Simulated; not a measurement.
# Se: a trial structure relaxed, part 2 of 3

Where does Se go from the start given, structure reported for this formula (P3_121, No. 152)?

DFT r2SCAN, scalar-relativistic, plane waves, PAW. The steps go on from the part before.

**3. The relaxation**

The input, input.yaml:

```yaml
crystal:
  lattice:
    - [4.3661999489, 0.0, 0.0]
    - [-2.1830999745, 3.7812400738, 0.0]
    - [0.0, 0.0, 4.9536]
  atoms:
    - { symbol: Se, position: [0.2254, 0.0, 0.3333333333] }
    - { symbol: Se, position: [0.0, 0.2254, 0.6666666667] }
    - { symbol: Se, position: [0.7746, 0.7746, 0.0] }
basis:
  ecutwfc: 500
kpoints:
  mp_grid: { grid: [9, 9, 6] }
hamiltonian:
  xc: r2scan
scf:
  occupations: { method: gaussian, width: 0.02 }
output:
  forces: true
  stress: true
  eigenvalues: true
relax:
  adjacent_minimum: "off"
  f_tol: 0.01
  max_steps: 80
  cell: { stress_tol: 0.05 }
```

What it wrote:

```text
Warning: RAYON_NUM_THREADS=1 ignored (pool sized by the plan → 1); use --threads N
Engine: dft, aarch64-unknown-linux-gnu
[... 3 set-up lines as earlier in the session ...]
  parameter k0 = 0.174
  parameter k1 = 0.065
  parameter a1 = 4.9479
  exchange = r2scan_x(k0 = k0, k1 = k1, a1 = a1)
  correlation = r2scan_c
Crystal: 3 atoms, lattice volume = 81.782 Å³
Basis set: ecut = 500 eV, 2017 PW (Γ), exchange–correlation on 128×128×160 points (64 copies of the dense FFT grid, shifted against one another)
Bands: 29, of which v1, the nominal top of the filled ones, is band 24 counted from 1 (23 counted from 0)
[... 2 set-up lines as earlier in the session ...]
k-points: 62 of 486 (time reversal used)
Non-local potential: Se, projectors of the file, l = 0: 2, l = 1: 2, l = 2: 3, l = 3: 1
PAW form: soft (Blöchl's): semilocal exchange-correlation on the pseudo side does not see the compensation charge
PAW frozen core: Se, regenerated for the run's functional (the file was generated under x = pbe(κ = 0.804, μ = 0.2195149727645171), c = pbe(β = 0.06672455060314922))
PAW one-centre angular grid: Se, 590 points (default); XC on 160 Gauss nodes
Initial density: superposition of atomic densities (neutral atoms: chi_scale 0, normalization atom), corrected by the library's trained network
Initial wavefunctions: pseudopotential atomic-orbital guess
Functional: x = r2scan, c = r2scan; τ floored in thin density (d = 2e-4 eV/Å³)
SCF iter   1: F=—  HF=-16434.353130 eV  |F-HF|=—  |Δ(HF+E_count)|=         —  Δρ=3.00e-3  dr2=4.84e-3  dr2_τ=9.12e-3  ethr=1.77e-3  ⟨swp⟩=6.3  Hψ=7867  notcnv=0
preconditioner: auto → Resta (q_TF=auto, 2.496 Å⁻¹)  ε∞=3.5  [insulator: Δε(μ)=1.274 eV  Ē_g=11.025 eV  σ=0.020 eV  W_gap=1.00  n_scr=20 (ndim 8)  ℏωp=17.4 eV  f_vac=0.096  D(μ)=0.00/eV (n_scr^D=0)  ε∞_Penn≈3.5]
SCF iter   2: F=—  HF=-16434.362350 eV  |F-HF|=—  |Δ(HF+E_count)|=   9.22e-3  Δρ=1.89e-3  dr2=1.73e-3  dr2_τ=3.87e-5  ethr=1.01e-5  ⟨swp⟩=2.0  Hψ=4030  notcnv=0  defer=62
SCF iter   3: F=—  HF=-16434.362983 eV  |F-HF|=—  |Δ(HF+E_count)|=   6.33e-4  Δρ=7.76e-4  dr2=3.20e-4  dr2_τ=6.60e-6  ethr=3.61e-6  ⟨swp⟩=2.8  Hψ=2468  notcnv=0  defer=62
SCF iter   4: F=—  HF=-16434.363156 eV  |F-HF|=—  |Δ(HF+E_count)|=   1.73e-4  Δρ=1.13e-4  dr2=1.07e-5  dr2_τ=3.51e-7  ethr=6.66e-7  ⟨swp⟩=2.0  Hψ=2382  notcnv=0  defer=62
SCF iter   5: F=—  HF=-16434.363163 eV  |F-HF|=—  |Δ(HF+E_count)|=   6.76e-6  Δρ=2.00e-5  dr2=3.39e-7  dr2_τ=9.59e-9  ethr=2.23e-8  ⟨swp⟩=2.0  Hψ=2294  notcnv=0  defer=62
SCF iter   6: F=-16434.363163 eV  HF=-16434.363163 eV  |F-HF|=6.42e-9  |Δ(HF+E_count)|=   2.09e-7  Δρ=3.32e-6  dr2=6.43e-9  dr2_τ=2.44e-10  ethr=2.08e-10  ⟨swp⟩=8.0  Hψ=8029  notcnv=0
SCF 1 converged in 6 iterations: F = -16434.363163 eV  dr2 = 6.43e-9
relax step   1: F+E_penalty+E_count = -16434.36316331 eV  Δ(F+E_penalty+E_count) = +0.000e0 eV  max|allowed force component| = 5.326e-2 eV/Å  Δτ_max = 0.0000 Å  P = +1.342 GPa  Ω = 81.782 Å³  (6 SCF iters, dr2 threshold 1.00e-7 eV, accepted)
Crystal: 3 atoms, lattice volume = 88.009 Å³
Basis set: ecut = 500 eV, 2245 PW (Γ), exchange–correlation on 128×128×160 points (64 copies of the dense FFT grid, shifted against one another)
Initial density: handed on by an earlier stage of this run
Initial wavefunctions: those handed on with the density
iter 1 solved again at ethr=9.05e-6 eV; its pass at ethr=3.10e-3 eV (dr2=4.35e-3 eV) is discarded
SCF iter   1: F=—  HF=-16434.273386 eV  |F-HF|=—  |Δ(HF+E_count)|=         —  Δρ=2.86e-3  dr2=4.41e-3  dr2_τ=1.95e-2  ethr=9.05e-6  ⟨swp⟩=2.0  Hψ=10776  notcnv=0
preconditioner: auto → Resta (q_TF=auto, 2.466 Å⁻¹)  ε∞=3.4  [insulator: Δε(μ)=1.172 eV  Ē_g=10.832 eV  σ=0.020 eV  W_gap=1.00  n_scr=20 (ndim 8)  ℏωp=16.8 eV  f_vac=0.142  D(μ)=0.00/eV (n_scr^D=0)  ε∞_Penn≈3.4]
SCF iter   2: F=—  HF=-16434.373141 eV  |F-HF|=—  |Δ(HF+E_count)|=   9.98e-2  Δρ=1.79e-3  dr2=2.05e-3  dr2_τ=4.18e-5  ethr=9.05e-6  ⟨swp⟩=3.1  Hψ=2792  notcnv=0
SCF iter   3: F=—  HF=-16434.373692 eV  |F-HF|=—  |Δ(HF+E_count)|=   5.51e-4  Δρ=3.21e-4  dr2=6.86e-5  dr2_τ=6.26e-6  ethr=4.26e-6  ⟨swp⟩=2.0  Hψ=2617  notcnv=0
SCF iter   4: F=—  HF=-16434.373796 eV  |F-HF|=—  |Δ(HF+E_count)|=   1.05e-4  Δρ=1.51e-4  dr2=1.20e-5  dr2_τ=4.85e-7  ethr=1.43e-7  ⟨swp⟩=2.0  Hψ=3286  notcnv=0
SCF iter   5: F=—  HF=-16434.373811 eV  |F-HF|=—  |Δ(HF+E_count)|=   1.52e-5  Δρ=6.81e-5  dr2=3.21e-6  dr2_τ=1.09e-7  ethr=2.50e-8  ⟨swp⟩=2.0  Hψ=3286  notcnv=0
SCF iter   6: F=-16434.373815 eV  HF=-16434.373815 eV  |F-HF|=1.01e-7  |Δ(HF+E_count)|=   3.35e-6  Δρ=1.05e-5  dr2=7.88e-8  dr2_τ=2.62e-9  ethr=6.25e-10  ⟨swp⟩=4.0  Hψ=8744  notcnv=0
SCF 2 converged in 6 iterations: F = -16434.373815 eV  dr2 = 7.88e-8
relax step   2: F+E_penalty+E_count = -16434.37381495 eV  Δ(F+E_penalty+E_count) = -1.065e-2 eV  max|allowed force component| = 1.244e-2 eV/Å  Δτ_max = 0.0405 Å  P = -0.456 GPa  Ω = 88.009 Å³  energy of the carried Pulay correction = -2.404e-4 eV  (6 SCF iters, dr2 threshold 3.00e-7 eV, accepted)
Crystal: 3 atoms, lattice volume = 86.669 Å³
Basis set: ecut = 500 eV, 2209 PW (Γ), exchange–correlation on 128×128×160 points (64 copies of the dense FFT grid, shifted against one another)
iter 1 solved again at ethr=1.28e-6 eV; its pass at ethr=3.10e-3 eV (dr2=6.15e-4 eV) is discarded
SCF iter   1: F=—  HF=-16434.375057 eV  |F-HF|=—  |Δ(HF+E_count)|=         —  Δρ=1.01e-3  dr2=6.36e-4  dr2_τ=1.21e-3  ethr=1.28e-6  ⟨swp⟩=2.0  Hψ=9225  notcnv=0
preconditioner: auto → Resta (q_TF=auto, 2.472 Å⁻¹)  ε∞=3.4  [insulator: Δε(μ)=1.237 eV  Ē_g=10.907 eV  σ=0.020 eV  W_gap=1.00  n_scr=20 (ndim 8)  ℏωp=16.9 eV  f_vac=0.127  D(μ)=0.00/eV (n_scr^D=0)  ε∞_Penn≈3.4]
SCF iter   2: F=—  HF=-16434.378725 eV  |F-HF|=—  |Δ(HF+E_count)|=   3.67e-3  Δρ=6.21e-4  dr2=2.65e-4  dr2_τ=3.07e-6  ethr=1.28e-6  ⟨swp⟩=2.0  Hψ=2666  notcnv=0
SCF iter   3: F=—  HF=-16434.378754 eV  |F-HF|=—  |Δ(HF+E_count)|=   2.97e-5  Δρ=8.11e-5  dr2=4.44e-6  dr2_τ=3.35e-7  ethr=5.52e-7  ⟨swp⟩=2.0  Hψ=2364  notcnv=0
SCF iter   4: F=—  HF=-16434.378768 eV  |F-HF|=—  |Δ(HF+E_count)|=   1.32e-5  Δρ=3.69e-5  dr2=9.10e-7  dr2_τ=2.75e-8  ethr=9.25e-9  ⟨swp⟩=2.0  Hψ=3286  notcnv=0
SCF iter   5: F=-16434.378769 eV  HF=-16434.378769 eV  |F-HF|=6.76e-8  |Δ(HF+E_count)|=   1.10e-6  Δρ=1.28e-5  dr2=1.58e-7  dr2_τ=4.42e-9  ethr=6.25e-10  ⟨swp⟩=5.5  Hψ=7827  notcnv=0
SCF 3 converged in 5 iterations: F = -16434.378769 eV  dr2 = 1.58e-7
relax step   3: F+E_penalty+E_count = -16434.37876876 eV  Δ(F+E_penalty+E_count) = -4.954e-3 eV  max|allowed force component| = 1.821e-2 eV/Å  Δτ_max = 0.0112 Å  P = -0.081 GPa  Ω = 86.669 Å³  energy of the carried Pulay correction = -1.901e-4 eV  (5 SCF iters, dr2 threshold 3.00e-7 eV, accepted)
Crystal: 3 atoms, lattice volume = 86.826 Å³
iter 1 solved again at ethr=9.20e-8 eV; its pass at ethr=3.10e-3 eV (dr2=4.42e-5 eV) is discarded
SCF iter   1: F=—  HF=-16434.379144 eV  |F-HF|=—  |Δ(HF+E_count)|=         —  Δρ=2.80e-4  dr2=6.58e-5  dr2_τ=4.11e-5  ethr=9.20e-8  ⟨swp⟩=3.7  Hψ=10389  notcnv=0
preconditioner: auto → Resta (q_TF=auto, 2.472 Å⁻¹)  ε∞=3.4  [insulator: Δε(μ)=1.290 eV  Ē_g=10.905 eV  σ=0.020 eV  W_gap=1.00  n_scr=20 (ndim 8)  ℏωp=16.9 eV  f_vac=0.130  D(μ)=0.00/eV (n_scr^D=0)  ε∞_Penn≈3.4]
SCF iter   2: F=—  HF=-16434.379278 eV  |F-HF|=—  |Δ(HF+E_count)|=   1.34e-4  Δρ=1.61e-4  dr2=2.23e-5  dr2_τ=1.95e-7  ethr=9.20e-8  ⟨swp⟩=2.0  Hψ=2663  notcnv=0
SCF iter   3: F=—  HF=-16434.379278 eV  |F-HF|=—  |Δ(HF+E_count)|=   2.48e-7  Δρ=2.53e-5  dr2=6.36e-7  dr2_τ=3.16e-8  ethr=4.64e-8  ⟨swp⟩=2.0  Hψ=2356  notcnv=0
SCF iter   4: F=-16434.379279 eV  HF=-16434.379278 eV  |F-HF|=2.11e-7  |Δ(HF+E_count)|=   3.80e-7  Δρ=1.60e-5  dr2=2.11e-7  dr2_τ=4.19e-9  ethr=4.96e-10  ⟨swp⟩=5.4  Hψ=7811  notcnv=0
SCF 4 converged in 4 iterations: F = -16434.379279 eV  dr2 = 2.11e-7
relax step   4: F+E_penalty+E_count = -16434.37927860 eV  Δ(F+E_penalty+E_count) = -5.098e-4 eV  max|allowed force component| = 1.583e-2 eV/Å  Δτ_max = 0.0007 Å  P = -0.005 GPa  Ω = 86.826 Å³  energy of the carried Pulay correction = -1.961e-4 eV  (4 SCF iters, dr2 threshold 2.38e-7 eV, accepted)
Crystal: 3 atoms, lattice volume = 87.386 Å³
iter 1 solved again at ethr=1.22e-7 eV; its pass at ethr=3.10e-3 eV (dr2=5.87e-5 eV) is discarded
SCF iter   1: F=—  HF=-16434.378804 eV  |F-HF|=—  |Δ(HF+E_count)|=         —  Δρ=3.51e-4  dr2=8.31e-5  dr2_τ=2.18e-4  ethr=1.22e-7  ⟨swp⟩=3.0  Hψ=10443  notcnv=0
preconditioner: auto → Resta (q_TF=auto, 2.469 Å⁻¹)  ε∞=3.4  [insulator: Δε(μ)=1.336 eV  Ē_g=10.906 eV  σ=0.020 eV  W_gap=1.00  n_scr=20 (ndim 8)  ℏωp=16.9 eV  f_vac=0.134  D(μ)=0.00/eV (n_scr^D=0)  ε∞_Penn≈3.4]
SCF iter   2: F=—  HF=-16434.379563 eV  |F-HF|=—  |Δ(HF+E_count)|=   7.59e-4  Δρ=2.07e-4  dr2=2.81e-5  dr2_τ=5.19e-7  ethr=1.22e-7  ⟨swp⟩=2.0  Hψ=2666  notcnv=0
SCF iter   3: F=—  HF=-16434.379569 eV  |F-HF|=—  |Δ(HF+E_count)|=   5.99e-6  Δρ=3.33e-5  dr2=1.01e-6  dr2_τ=7.25e-8  ethr=5.86e-8  ⟨swp⟩=2.0  Hψ=2356  notcnv=0
SCF iter   4: F=—  HF=-16434.379570 eV  |F-HF|=—  |Δ(HF+E_count)|=   5.84e-7  Δρ=1.73e-5  dr2=2.47e-7  dr2_τ=6.67e-9  ethr=2.10e-9  ⟨swp⟩=2.0  Hψ=3286  notcnv=0
SCF iter   5: F=—  HF=-16434.379570 eV  |F-HF|=—  |Δ(HF+E_count)|=   3.41e-7  Δρ=6.19e-6  dr2=3.60e-8  dr2_τ=8.24e-10  ethr=5.14e-10  ⟨swp⟩=3.0  Hψ=3286  notcnv=0
SCF iter   6: F=-16434.379570 eV  HF=-16434.379570 eV  |F-HF|=2.54e-9  |Δ(HF+E_count)|=   2.75e-8  Δρ=1.81e-6  dr2=2.63e-9  dr2_τ=6.41e-11  ethr=4.42e-11  ⟨swp⟩=4.2  Hψ=6554  notcnv=0
SCF 5 converged in 6 iterations: F = -16434.379570 eV  dr2 = 2.63e-9
relax step   5: F+E_penalty+E_count = -16434.37957039 eV  Δ(F+E_penalty+E_count) = -2.918e-4 eV  max|allowed force component| = 2.171e-3 eV/Å  Δτ_max = 0.0039 Å  P = +0.037 GPa  Ω = 87.386 Å³  energy of the carried Pulay correction = -2.171e-4 eV  (6 SCF iters, dr2 threshold 2.12e-8 eV, accepted)
Basis set: ecut = 500 eV, 2209 PW (Γ), exchange–correlation on 144×144×160 points (64 copies of the dense FFT grid, shifted against one another)
Initial wavefunctions: pseudopotential atomic-orbital guess (no wavefunctions were taken with the density)
iter 1 solved again at ethr=4.91e-8 eV; its pass at ethr=3.10e-3 eV (dr2=2.35e-5 eV) is discarded
SCF iter   1: F=—  HF=-16434.378781 eV  |F-HF|=—  |Δ(HF+E_count)|=         —  Δρ=2.85e-4  dr2=1.36e-6  dr2_τ=2.36e-7  ethr=4.91e-8  ⟨swp⟩=3.0  Hψ=11911  notcnv=0
preconditioner: auto → Resta (q_TF=auto, 2.469 Å⁻¹)  ε∞=3.4  [insulator: Δε(μ)=1.334 eV  Ē_g=10.908 eV  σ=0.020 eV  W_gap=1.00  n_scr=20 (ndim 8)  ℏωp=16.9 eV  f_vac=0.134  D(μ)=0.00/eV (n_scr^D=0)  ε∞_Penn≈3.4]
SCF iter   2: F=—  HF=-16434.379690 eV  |F-HF|=—  |Δ(HF+E_count)|=   9.09e-4  Δρ=1.44e-4  dr2=3.36e-7  dr2_τ=7.50e-6  ethr=2.84e-9  ⟨swp⟩=2.0  Hψ=2356  notcnv=0
SCF iter   3: F=—  HF=-16434.379834 eV  |F-HF|=—  |Δ(HF+E_count)|=   1.43e-4  Δρ=7.99e-6  dr2=4.32e-9  dr2_τ=2.20e-8  ethr=7.00e-10  ⟨swp⟩=2.0  Hψ=2356  notcnv=0
SCF iter   4: F=—  HF=-16434.379834 eV  |F-HF|=—  |Δ(HF+E_count)|=   4.81e-7  Δρ=1.30e-6  dr2=7.92e-10  dr2_τ=2.07e-10  ethr=9.01e-12  ⟨swp⟩=2.0  Hψ=3286  notcnv=0
SCF iter   5: F=—  HF=-16434.379834 eV  |F-HF|=—  |Δ(HF+E_count)|=   6.69e-9  Δρ=3.48e-7  dr2=1.08e-10  dr2_τ=8.59e-12  ethr=1.65e-12  ⟨swp⟩=2.0  Hψ=2356  notcnv=0
SCF iter   6: F=-16434.379834 eV  HF=-16434.379834 eV  |F-HF|=2.91e-11  |Δ(HF+E_count)|=  3.35e-10  Δρ=7.97e-8  dr2=4.90e-12  dr2_τ=5.10e-13  ethr=1.00e-12  ⟨swp⟩=5.2  Hψ=7082  notcnv=0
SCF 6 converged in 6 iterations: F = -16434.379834 eV  dr2 = 4.90e-12
relax step   6: F+E_penalty+E_count = -16434.37983403 eV  Δ(F+E_penalty+E_count) = -2.636e-4 eV  max|allowed force component| = 2.205e-3 eV/Å  Δτ_max = 0.0000 Å  P = +0.039 GPa  Ω = 87.386 Å³  stress off target by 5.09e-2 GPa  SCF on the basis re-selected at this cell (its energy is not comparable with the rows above)  (6 SCF iters)
basis re-selected at this cell: Δ(F+E_penalty+E_count) = -2.636e-4 eV, ΔP = +0.002 GPa vs the last step (what re-selecting the basis moved, of the pressure what is left beyond the Pulay correction that the steps carried, after the strain that the cell walked since its last selection, with what the two solves' SCF thresholds leave and, on support functions, any second-order correction that the steps lacked; it is no measure of the basis error at this ecutwfc). The dense FFT grid was sized anew with the basis: this SCF ran on 36×36×40 points, the steps before it on 32×32×40, so part of this shift can come from that change (see relax.cell in the input reference). This SCF's stress stands 5.09e-2 GPa from its target on what of the cell is left free (relax.cell.stress_tol is 5.00e-2 GPa) and its largest allowed force component is 2.20e-3 eV/Å (relax.f_tol is 1.00e-2 eV/Å): not within both, so this SCF does not close the relaxation
Crystal: 3 atoms, lattice volume = 87.700 Å³
Basis set: ecut = 500 eV, 2221 PW (Γ), exchange–correlation on 144×144×160 points (64 copies of the dense FFT grid, shifted against one another)
iter 1 solved again at ethr=1.50e-8 eV; its pass at ethr=3.10e-3 eV (dr2=7.22e-6 eV) is discarded
SCF iter   1: F=—  HF=-16434.379679 eV  |F-HF|=—  |Δ(HF+E_count)|=         —  Δρ=1.27e-4  dr2=7.42e-6  dr2_τ=4.87e-5  ethr=1.50e-8  ⟨swp⟩=3.0  Hψ=9090  notcnv=0
preconditioner: auto → Resta (q_TF=auto, 2.468 Å⁻¹)  ε∞=3.4  [insulator: Δε(μ)=1.341 eV  Ē_g=10.902 eV  σ=0.020 eV  W_gap=1.00  n_scr=20 (ndim 8)  ℏωp=16.8 eV  f_vac=0.135  D(μ)=0.00/eV (n_scr^D=0)  ε∞_Penn≈3.4]
SCF iter   2: F=—  HF=-16434.379865 eV  |F-HF|=—  |Δ(HF+E_count)|=   1.86e-4  Δρ=8.27e-5  dr2=3.45e-6  dr2_τ=9.93e-8  ethr=1.50e-8  ⟨swp⟩=3.0  Hψ=3846  notcnv=0
SCF iter   3: F=—  HF=-16434.379867 eV  |F-HF|=—  |Δ(HF+E_count)|=   1.82e-6  Δρ=1.19e-5  dr2=1.18e-7  dr2_τ=1.23e-8  ethr=7.18e-9  ⟨swp⟩=2.0  Hψ=2346  notcnv=0
SCF iter   4: F=—  HF=-16434.379867 eV  |F-HF|=—  |Δ(HF+E_count)|=   3.80e-7  Δρ=5.09e-6  dr2=1.57e-8  dr2_τ=6.03e-10  ethr=2.45e-10  ⟨swp⟩=3.0  Hψ=3241  notcnv=0
SCF iter   5: F=-16434.379867 eV  HF=-16434.379867 eV  |F-HF|=1.11e-9  |Δ(HF+E_count)|=   3.07e-8  Δρ=1.46e-6  dr2=1.29e-9  dr2_τ=6.10e-11  ethr=1.35e-11  ⟨swp⟩=4.0  Hψ=6507  notcnv=0
SCF 7 converged in 5 iterations: F = -16434.379867 eV  dr2 = 1.29e-9
relax step   7: F+E_penalty+E_count = -16434.37986728 eV  Δ(F+E_penalty+E_count) = -3.325e-5 eV  max|allowed force component| = 1.257e-3 eV/Å  Δτ_max = 0.0020 Å  P = +0.001 GPa  Ω = 87.700 Å³  energy of the carried Pulay correction = -1.269e-5 eV  (5 SCF iters, dr2 threshold 6.47e-9 eV, accepted)
iter 1 solved again at ethr=3.93e-8 eV; its pass at ethr=3.10e-3 eV (dr2=1.89e-5 eV) is discarded
SCF iter   1: F=—  HF=-16434.379858 eV  |F-HF|=—  |Δ(HF+E_count)|=         —  Δρ=4.06e-5  dr2=2.67e-8  dr2_τ=4.69e-10  ethr=3.93e-8  ⟨swp⟩=3.0  Hψ=11971  notcnv=0
preconditioner: auto → Resta (q_TF=auto, 2.468 Å⁻¹)  ε∞=3.4  [insulator: Δε(μ)=1.339 eV  Ē_g=10.904 eV  σ=0.020 eV  W_gap=1.00  n_scr=20 (ndim 8)  ℏωp=16.8 eV  f_vac=0.135  D(μ)=0.00/eV (n_scr^D=0)  ε∞_Penn≈3.4]
SCF iter   2: F=—  HF=-16434.379875 eV  |F-HF|=—  |Δ(HF+E_count)|=   1.77e-5  Δρ=2.05e-5  dr2=6.88e-9  dr2_τ=1.26e-7  ethr=5.55e-11  ⟨swp⟩=2.0  Hψ=2356  notcnv=0
SCF iter   3: F=—  HF=-16434.379878 eV  |F-HF|=—  |Δ(HF+E_count)|=   2.78e-6  Δρ=2.91e-7  dr2=4.85e-11  dr2_τ=1.85e-11  ethr=1.43e-11  ⟨swp⟩=2.0  Hψ=2356  notcnv=0
SCF iter   4: F=-16434.379878 eV  HF=-16434.379878 eV  |F-HF|=6.55e-11  |Δ(HF+E_count)|=  6.08e-10  Δρ=1.26e-7  dr2=8.42e-12  dr2_τ=1.83e-12  ethr=1.00e-12  ⟨swp⟩=5.5  Hψ=8315  notcnv=0
SCF 8 converged in 4 iterations: F = -16434.379878 eV  dr2 = 8.42e-12
relax step   8: F+E_penalty+E_count = -16434.37987802 eV  Δ(F+E_penalty+E_count) = -1.074e-5 eV  max|allowed force component| = 1.258e-3 eV/Å  Δτ_max = 0.0000 Å  P = +0.001 GPa  Ω = 87.700 Å³  stress off target by 2.66e-3 GPa  SCF on the basis re-selected at this cell (its energy is not comparable with the rows above)  (4 SCF iters)
basis re-selected at this cell: Δ(F+E_penalty+E_count) = -1.074e-5 eV, ΔP = +0.000 GPa vs the last step (what re-selecting the basis moved, of the pressure what is left beyond the Pulay correction that the steps carried, after the strain that the cell walked since its last selection, with what the two solves' SCF thresholds leave and, on support functions, any second-order correction that the steps lacked; it is no measure of the basis error at this ecutwfc). This SCF's stress stands 2.66e-3 GPa from its target on what of the cell is left free (relax.cell.stress_tol is 5.00e-2 GPa) and its largest allowed force component is 1.26e-3 eV/Å (relax.f_tol is 1.00e-2 eV/Å): within both
SCF converged after 4 iterations
Free energy (F): -16434.379878 eV
Harris-Foulkes:  -16434.379878 eV  (|F-HF|=6.55e-11)
Internal energy: -16434.379878 eV  (E = F + TS)
E sigma→0 (E₀):  -16434.379878 eV
Fermi energy:    6.337167 eV
--- Per-component energies (eV) ---
  E_band       = -1308.426584
  E_kinetic    = 351.141488
  E_local      = -8032.131996  (includes V_loc(G=0)·N_el)
  E_nonlocal   = -1781.811783
  E_hartree    = 3918.402254
  E_xc         = -292.150420
  E_vxc        = -314.189559  (∫ρ·V_xc dr)
  E_paw        = -5777.481283  (= ΣΔE_a)
  E_vpaw       = 615.833780  (= ΣTr[D̂ρ^β])
  E_aug_tail   = -0.000622  (compensation charges beyond the density's cutoff)
  E_vtau       = 15.927655  (kinetic-family band-sum trace: ∫τ·v_τ [+ j·A + Jᵃ·Aᵃ] dr)
  E_ewald      = -4815.053205
  E_core_change = -5.294311  (= ΣΔE_core)
  E_smearing   = -0.000000  (= −TS)
  E_closure    = 0.000000  (closes the sum)
  Σ components = -16434.379878   (vs F -16434.379878, Δ=0.00e0)
--- Forces (eV/Å), atoms counted from 1 ---
  atom   1  Se    -0.00125797    -0.00000000     0.00000000
  atom   2  Se     0.00062899    -0.00108944     0.00000000
  atom   3  Se     0.00062899     0.00108944    -0.00000000
  max |Σ_I F_I| component: 4.40e-17 eV/Å
--- Stress (GPa, compression-positive) ---
        0.002665      -0.000000      -0.000000
       -0.000000       0.002665       0.000000
       -0.000000       0.000000      -0.001780
  P = ⅓ Tr σ = 0.0012 GPa (0.012 kbar)
--- Band table (eV; the first three rows and the last of 62) ---
  k-point 0: bands = ["-43.3633", "-43.3633", "-43.3213", "-43.3139", "-43.3139", "-43.2658", "-43.1302", "-43.1244", "-43.1244", "-43.0740", "-43.0740", "-43.0701", "-43.0447", "-43.0166", "-43.0166", "-10.5355", "-6.3367", "-6.3367", "1.7033", "1.7033", "2.0246", "3.6144", "3.6144", "5.2825", "7.9387", "7.9387", "8.2622", "12.1572", "12.7229"]
  k-point 1: bands = ["-43.3740", "-43.3507", "-43.3221", "-43.3178", "-43.3083", "-43.2691", "-43.1301", "-43.1262", "-43.1226", "-43.0752", "-43.0729", "-43.0702", "-43.0430", "-43.0211", "-43.0134", "-10.4003", "-7.4520", "-5.2617", "1.3085", "1.9299", "2.0760", "3.7013", "3.8666", "5.0775", "7.6954", "7.7659", "8.0319", "12.7714", "12.9141"]
  k-point 2: bands = ["-43.3810", "-43.3388", "-43.3247", "-43.3201", "-43.3002", "-43.2779", "-43.1296", "-43.1278", "-43.1213", "-43.0760", "-43.0718", "-43.0706", "-43.0387", "-43.0267", "-43.0115", "-9.9998", "-8.4839", "-4.4170", "0.8481", "2.0938", "2.1792", "3.9473", "4.3413", "4.6320", "7.3788", "7.4021", "7.6122", "12.8928", "13.4007"]
  k-point 61: bands = ["-43.3835", "-43.3298", "-43.3298", "-43.3208", "-43.2895", "-43.2895", "-43.1289", "-43.1289", "-43.1207", "-43.0766", "-43.0709", "-43.0709", "-43.0335", "-43.0335", "-43.0098", "-9.0325", "-9.0325", "-5.0234", "-0.0670", "0.9098", "0.9098", "4.6911", "5.4179", "5.4179", "7.0067", "8.7540", "8.7540", "12.6913", "14.0565"]
--- Relaxed structure (6 steps of the walk, 6 accepted, 2 SCFs on fresh bases) ---
  F+E_penalty+E_count = -16434.37987802 eV   max|allowed force component| = 1.258e-3 eV/Å   (the final SCF, on the basis selected at the relaxed cell)
  cell:  # Å, volume = 87.7003 Å³
    - [4.504035519965572, 2.9778677862106425e-11, 6.350535031826275e-18]
    - [-2.252017760008575, 3.900609179822749, -3.1752675159494953e-18]
    - [7.204894576889653e-18, 1.8584403085039292e-32, 4.991908693822692]
  atoms:
    - { symbol: Se, position: [0.21717884016403258, -8.541302142592794e-19, 0.33333333333333326] }
    - { symbol: Se, position: [-1.494422323665365e-17, 0.21717884016403258, 0.6666666666666665] }
    - { symbol: Se, position: [0.7828211598359675, 0.7828211598359676, 1.340833206063203e-19] }
```

Wall time 4.2 min (1 thread of an Arm CPU, shared host); peak memory 0.59 GiB.

The steps of the relaxation:

| step | E - E(step 1) (eV/cell) | largest force component (eV/Å) | pressure (GPa) | volume (Å³) |
| --- | --- | --- | --- | --- |
| 1 | 0.0000 | 0.0533 | 1.34 | 81.78 |
| 2 | -0.0107 | 0.0124 | -0.46 | 88.01 |
| 3 | -0.0156 | 0.0182 | -0.08 | 86.67 |
| 4 | -0.0161 | 0.0158 | 0.00 | 86.83 |
| 5 | -0.0164 | 0.0022 | 0.04 | 87.39 |
| 6 | -0.0167 | 0.0022 | 0.04 | 87.39 |
| 7 | -0.0167 | 0.0013 | 0.00 | 87.70 |
| 8 | -0.0167 | 0.0013 | 0.00 | 87.70 |

Step 1 is the start. Steps 6, 8 each repeat the geometry before them on a plane-wave basis chosen anew, so the energy can jump there without any move.

|  | before | after | change |
| --- | --- | --- | --- |
| a (Å) | 4.366 | 4.504 | +3.2 % |
| b (Å) | 4.366 | 4.504 | +3.2 % |
| c (Å) | 4.954 | 4.992 | +0.8 % |
| volume (Å³/atom) | 27.26 | 29.23 | +7.2 % |
| shortest distance (Å) | 2.373 | 2.375 | +0.1 % |
| space group (0.01 Å) | P3_121 | P3_121 | same |

The run keeps the 6 symmetry operations of the start, so it could not have lowered the symmetry.

[end of part 2 of 3]
